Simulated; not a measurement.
# C₄H₉F₃OSn: a spread of methods and bases, part 2 of 2

Gaussian basis; the settings change from run to run.

## Step 5: B2GP-PLYP/def2-TZVPP

This run has multiplicity 3, coordinates scaled by 1.12.

The input, in.yaml:

```yaml
crystal:
  periodic: [false, false, false]
  atoms:
    - {symbol: C, position_ang: [-1.451620, -1.641391, 0.607532]}
    - {symbol: C, position_ang: [-0.295559, -0.423850, 0.329553]}
    - {symbol: C, position_ang: [-0.546127, 0.899850, 1.367614]}
    - {symbol: C, position_ang: [1.282714, -1.038421, 0.484007]}
    - {symbol: O, position_ang: [-0.560143, 0.024951, -1.202302]}
    - {symbol: Sn, position_ang: [0.576530, 1.547928, -2.197540]}
    - {symbol: F, position_ang: [0.463486, 3.472028, -1.314024]}
    - {symbol: F, position_ang: [-0.179739, 1.733087, -4.158745]}
    - {symbol: F, position_ang: [2.650369, 1.145083, -2.377415]}
    - {symbol: H, position_ang: [-1.351634, -2.067856, 1.749412]}
    - {symbol: H, position_ang: [-2.580026, -1.198689, 0.452675]}
    - {symbol: H, position_ang: [-1.287962, -2.568162, -0.171942]}
    - {symbol: H, position_ang: [-1.666378, 1.362912, 1.209371]}
    - {symbol: H, position_ang: [-0.428973, 0.558695, 2.536266]}
    - {symbol: H, position_ang: [0.270236, 1.792174, 1.162756]}
    - {symbol: H, position_ang: [1.472829, -1.456754, 1.617456]}
    - {symbol: H, position_ang: [1.464860, -1.955615, -0.303401]}
    - {symbol: H, position_ang: [2.124913, -0.173423, 0.266744]}
basis:
  gaussian: {orbitals: def2-TZVPP}
magnetization: {spin_polarized: true, initial_magnetization: 2}
hamiltonian: {xc: {name: B2GP-PLYP}}
output: {forces: true}
```

Command:

```sh
> dft run in.yaml --threads 4 --pin off --events-out ev --progress --plain --max-ram 46080MiB --backend cuda --devices 0, --max-vram 37GiB
```

What it wrote, cut to the lines that bear on the results:

```text
Functional definition: B2GP-PLYP
  name "B2GP-PLYP"
  cite "Karton, Tarnopolsky, Lamère, Schatz & Martin, J. Phys. Chem. A 112, 12868 (2008) doi:10.1021/jp801805p"
  cite "Becke, Phys. Rev. A 38, 3098 (1988) doi:10.1103/PhysRevA.38.3098"
  cite "Lee, Yang & Parr, Phys. Rev. B 37, 785 (1988) doi:10.1103/PhysRevB.37.785"
[...]
2764 factors; integrals over basis functions are off by at most 1.1e-3 eV
[...]
mean field -20283.73035478 eV, -745.4133417321 hartree, gradient 4.4e-6 eV, S^2 2.027633; 2 other end points of the search recorded, 0 dependent functions left out
12 core orbitals not correlated: weight in the atoms' cores, before any rotation towards them, 1.000 or more for the frozen orbitals, at most 0.000 for the correlated occupied ones
reference -20283.73053241 eV, -745.4133482597 hartree; 34, 32 occupied and 378, 380 virtual orbitals, 2764 factors
[...]
Atom 8 at     2.650369     1.145083    -2.377415 Å, force    -2.119633     0.226067     0.313297 eV/Å
Atom 9 at    -1.351634    -2.067856     1.749412 Å, force    -0.139802     1.259291    -3.050515 eV/Å
Atom 10 at    -2.580026    -1.198689     0.452675 Å, force     3.093753    -1.100486     0.406907 eV/Å
Atom 11 at    -1.287962    -2.568162    -0.171942 Å, force    -0.353997     2.553879     2.073765 eV/Å
Atom 12 at    -1.666378     1.362912     1.209371 Å, force     3.015309    -1.334777     0.368204 eV/Å
Atom 13 at    -0.428973     0.558695     2.536266 Å, force    -0.296952     0.550774    -3.282515 eV/Å
Atom 14 at     0.270236     1.792174     1.162756 Å, force    -2.196767    -2.468043     0.409168 eV/Å
Atom 15 at     1.472829    -1.456754     1.617456 Å, force    -0.895440     1.184612    -2.993369 eV/Å
Atom 16 at     1.464860    -1.955615    -0.303401 Å, force    -0.593441     2.489907     2.111462 eV/Å
Atom 17 at     2.124913    -0.173423     0.266744 Å, force    -2.384783    -2.269393     0.499787 eV/Å
Dipole moment:    -0.667466    -1.398984     1.692672 e Å
```

It took 13 s on 1 × H100 (card shared with other runs) with 4 threads of AMD EPYC 7R13, shared host; peak host memory 3.5 GiB.

Largest force 5.052 eV/Å, dipole 11.02 D, ⟨S²⟩ 2.028.

## Step 6: r2SCAN0/def2-mTZVP

Options: the search for lower states set to full.

The input, in.yaml:

```yaml
crystal:
  periodic: [false, false, false]
  atoms:
    - {symbol: C, position_ang: [-1.296089, -1.465528, 0.542439]}
    - {symbol: C, position_ang: [-0.263892, -0.378438, 0.294244]}
    - {symbol: C, position_ang: [-0.487613, 0.803437, 1.221084]}
    - {symbol: C, position_ang: [1.145280, -0.927162, 0.432149]}
    - {symbol: O, position_ang: [-0.500128, 0.022277, -1.073484]}
    - {symbol: Sn, position_ang: [0.514759, 1.382079, -1.962089]}
    - {symbol: F, position_ang: [0.413826, 3.100025, -1.173236]}
    - {symbol: F, position_ang: [-0.160481, 1.547399, -3.713165]}
    - {symbol: F, position_ang: [2.366401, 1.022395, -2.122692]}
    - {symbol: H, position_ang: [-1.206816, -1.846300, 1.561975]}
    - {symbol: H, position_ang: [-2.303595, -1.070258, 0.404174]}
    - {symbol: H, position_ang: [-1.149966, -2.293002, -0.153519]}
    - {symbol: H, position_ang: [-1.487838, 1.216885, 1.079795]}
    - {symbol: H, position_ang: [-0.383011, 0.498835, 2.264523]}
    - {symbol: H, position_ang: [0.241282, 1.600155, 1.038175]}
    - {symbol: H, position_ang: [1.315026, -1.300673, 1.444158]}
    - {symbol: H, position_ang: [1.307911, -1.746085, -0.270894]}
    - {symbol: H, position_ang: [1.897244, -0.154842, 0.238164]}
basis:
  gaussian: {orbitals: def2-mTZVP}
hamiltonian: {xc: {name: r2SCAN0}}
scf: {lower_state_search: full}
```

Command:

```sh
> dft run in.yaml --threads 4 --pin off --events-out ev --progress --plain --max-ram 46080MiB --backend cpu
```

What it wrote, cut to the lines that bear on the results:

```text
Functional definition: r2SCAN0
  name "r2SCAN0"
  cite "Bursch, Neugebauer, Ehlert & Grimme, J. Chem. Phys. 156, 134105 (2022) doi:10.1063/5.0086040"
  cite "Furness, Kaplan, Ning, Perdew & Sun, J. Phys. Chem. Lett. 11, 8208 (2020) doi:10.1021/acs.jpclett.0c02405"
  cite "Furness, Kaplan, Ning, Perdew & Sun, J. Phys. Chem. Lett. 11, 9248 (2020) doi:10.1021/acs.jpclett.0c03077"
  parent r2scan
[...]
2141 factors; their error is unknown
[...]
mean field -20324.90242434 eV, -746.9263873808 hartree, gradient 2.9e-5 eV, S^2 0.000000; 0 other end points of the search recorded, 0 dependent functions left out
reference -20324.90243829 eV, -746.9263878936 hartree; 45, 45 occupied and 175, 175 virtual orbitals, 2141 factors
Total energy: -20324.90243829 eV, -746.9263878936 hartree
```

Run time: 6.5 s. Hardware: 4 threads of AMD EPYC 7R13, shared host; peak memory 0.82 GiB.

## Step 7: r2SCANh/def2-TZVPD

Set apart from the defaults: D3(BJ) dispersion.

in.yaml, as its differences from that of step 6:

```diff
@@ -22,4 +22,4 @@
 basis:
-  gaussian: {orbitals: def2-mTZVP}
-hamiltonian: {xc: {name: r2SCAN0}}
-scf: {lower_state_search: full}
+  gaussian: {orbitals: def2-TZVPD}
+hamiltonian: {xc: {name: r2SCANh}, dispersion: d3bj}
+output: {forces: true}
```

Command:

```sh
> dft run in.yaml --threads 4 --pin off --events-out ev --progress --plain --max-ram 46080MiB --backend cuda --devices 0, --max-vram 37GiB
```

What it wrote, cut to the lines that bear on the results:

```text
Warning: the engine holds no damping parameters fitted to this dispersion correction and functional, so the run takes those fitted to r2scanh beside the three-body term, which d3bj leaves out (hamiltonian.dispersion, under Limitations)
Functional definition: r2SCANh
  name "r2SCANh"
  cite "Bursch, Neugebauer, Ehlert & Grimme, J. Chem. Phys. 156, 134105 (2022) doi:10.1063/5.0086040"
  cite "Furness, Kaplan, Ning, Perdew & Sun, J. Phys. Chem. Lett. 11, 8208 (2020) doi:10.1021/acs.jpclett.0c02405"
  cite "Furness, Kaplan, Ning, Perdew & Sun, J. Phys. Chem. Lett. 11, 9248 (2020) doi:10.1021/acs.jpclett.0c03077"
  parent r2scan
[...]
2339 factors; their error is unknown
[...]
mean field -20327.83999783 eV, -747.0343412154 hartree, gradient 2.1e-5 eV, S^2 0.000000; 0 other end points of the search recorded, 0 dependent functions left out
[...]
reference -20327.84002165 eV, -747.0343420909 hartree; 45, 45 occupied and 400, 400 virtual orbitals, 2339 factors
[...]
Atom 7 at    -0.160481     1.547399    -3.713165 Å, force     0.010202    -0.000034     0.021299 eV/Å
Atom 8 at     2.366401     1.022395    -2.122692 Å, force    -0.004848     0.004316    -0.007243 eV/Å
Atom 9 at    -1.206816    -1.846300     1.561975 Å, force     0.003959     0.028151    -0.053396 eV/Å
Atom 10 at    -2.303595    -1.070258     0.404174 Å, force     0.054223    -0.014680     0.006638 eV/Å
Atom 11 at    -1.149966    -2.293002    -0.153519 Å, force    -0.002181     0.045105     0.033985 eV/Å
Atom 12 at    -1.487838     1.216885     1.079795 Å, force     0.047487    -0.022426    -0.000359 eV/Å
Atom 13 at    -0.383011     0.498835     2.264523 Å, force    -0.003355     0.009059    -0.051652 eV/Å
Atom 14 at     0.241282     1.600155     1.038175 Å, force    -0.022445    -0.038971    -0.007066 eV/Å
Atom 15 at     1.315026    -1.300673     1.444158 Å, force    -0.013530     0.019846    -0.046758 eV/Å
Atom 16 at     1.307911    -1.746085    -0.270894 Å, force    -0.013124     0.041867     0.028860 eV/Å
Atom 17 at     1.897244    -0.154842     0.238164 Å, force    -0.041360    -0.018774     0.002029 eV/Å
Dipole moment:    -0.167966    -0.462655     0.668306 e Å
```

Wall time 4.2 s (1 × H100 (card shared with other runs) with 4 threads of AMD EPYC 7R13, shared host); peak host memory 1.1 GiB.

Largest force 0.171 eV/Å, dipole 3.99 D.

## Step 8: PBE/def2-SVPD

Options: D3(BJ) dispersion, high accuracy, the search for lower states set to off.

in.yaml, as its differences from that of step 7:

```diff
@@ -22,4 +22,6 @@
 basis:
-  gaussian: {orbitals: def2-TZVPD}
-hamiltonian: {xc: {name: r2SCANh}, dispersion: d3bj}
+  gaussian: {orbitals: def2-SVPD}
+hamiltonian: {xc: {name: PBE}, dispersion: d3bj}
+accuracy: high
+scf: {lower_state_search: off}
 output: {forces: true}
```

Launched as before.

What it wrote, cut to the lines that bear on the results:

```text
Functional definition: PBE
  name "PBE"
  cite "Perdew, Burke & Ernzerhof, Phys. Rev. Lett. 77, 3865 (1996) doi:10.1103/PhysRevLett.77.3865"
  parent pbe
[...]
5695 factors; integrals over basis functions are off by at most 4.8e-9 eV
[...]
mean field -20300.82402026 eV, -746.0415223518 hartree, gradient 5.9e-8 eV, S^2 0.000000; 0 other end points of the search recorded, 0 dependent functions left out
[...]
reference -20300.82402606 eV, -746.0415225650 hartree; 45, 45 occupied and 231, 231 virtual orbitals, 5695 factors
Total energy: -20301.28258027 eV, -746.0583741214 hartree
Atom 0 at    -1.296089    -1.465528     0.542439 Å, force     0.009701     0.039616    -0.066767 eV/Å
Atom 1 at    -0.263892    -0.378438     0.294244 Å, force     0.097416     0.028826     0.138577 eV/Å
Atom 2 at    -0.487613     0.803437     1.221084 Å, force     0.004058    -0.032726    -0.053728 eV/Å
[...]
Atom 10 at    -2.303595    -1.070258     0.404174 Å, force    -0.434761     0.160424    -0.052747 eV/Å
Atom 11 at    -1.149966    -2.293002    -0.153519 Å, force     0.056880    -0.360611    -0.290338 eV/Å
Atom 12 at    -1.487838     1.216885     1.079795 Å, force    -0.422146     0.176763    -0.056998 eV/Å
Atom 13 at    -0.383011     0.498835     2.264523 Å, force     0.046455    -0.119360     0.457668 eV/Å
Atom 14 at     0.241282     1.600155     1.038175 Å, force     0.300972     0.320315    -0.073595 eV/Å
Atom 15 at     1.315026    -1.300673     1.444158 Å, force     0.087345    -0.162645     0.437871 eV/Å
Atom 16 at     1.307911    -1.746085    -0.270894 Å, force     0.071731    -0.346611    -0.295622 eV/Å
Atom 17 at     1.897244    -0.154842     0.238164 Å, force     0.303211     0.317798    -0.074797 eV/Å
Dipole moment:    -0.173585    -0.473183     0.679785 e Å
Checks for a lower state left out: stability, starts, cluster_reference, orbital_swaps, neighbouring_geometries, increment
```

It took 6.5 s on 1 × H100 (card shared with other runs) with 4 threads of AMD EPYC 7R13, shared host; peak host memory 1.4 GiB.

Largest force 1.608 eV/Å, dipole 4.06 D.

## Step 9: All runs side by side

```tsv
level	charge	multiplicity	geometry	functions	energy (eV)	time
PBE0/def2-SVP	-1	2	shaken	183	-20297.157	6.5 s
PBE0/def2-TZVPP	0	1	relaxed	424	-20318.787	3.1 s
CAM-B3LYP/def2-TZVPD	1	2	relaxed	445	-20317.641	24 s
B2GP-PLYP/def2-TZVPP	0	3	scaled	424	-20306.231	13 s
r2SCAN0/def2-mTZVP	0	1	relaxed	220	-20324.902	6.5 s
r2SCANh/def2-TZVPD	0	1	relaxed	445	-20327.986	4.2 s
PBE/def2-SVPD	0	1	relaxed	276	-20301.283	6.5 s
```

## Step 10: Summary of results

The summary covers parts 1 to 2.

| quantity | value |
| --- | --- |
| runs | 7 |
| quickest | PBE0/def2-TZVPP, 3.1 s |
| slowest | CAM-B3LYP/def2-TZVPD, 24 s |
| spread of total energies, same state and geometry | 26.7 eV |
| dipole, same state and geometry | 3.94 to 4.06 D |

In words: CAM-B3LYP/def2-TZVPD took 8 times as long as PBE0/def2-TZVPP. The jobs differ in tasks and options as well as level. The totals spread over 27 eV; they can't be compared across methods or bases. At the PBE0-D4/def2-TZVP geometry and in the same state, the sound runs without point charges leave forces up to 1.61 eV/Å (PBE/def2-SVPD). At that geometry and state the dipole changes by 3 % between the lowest and highest value.
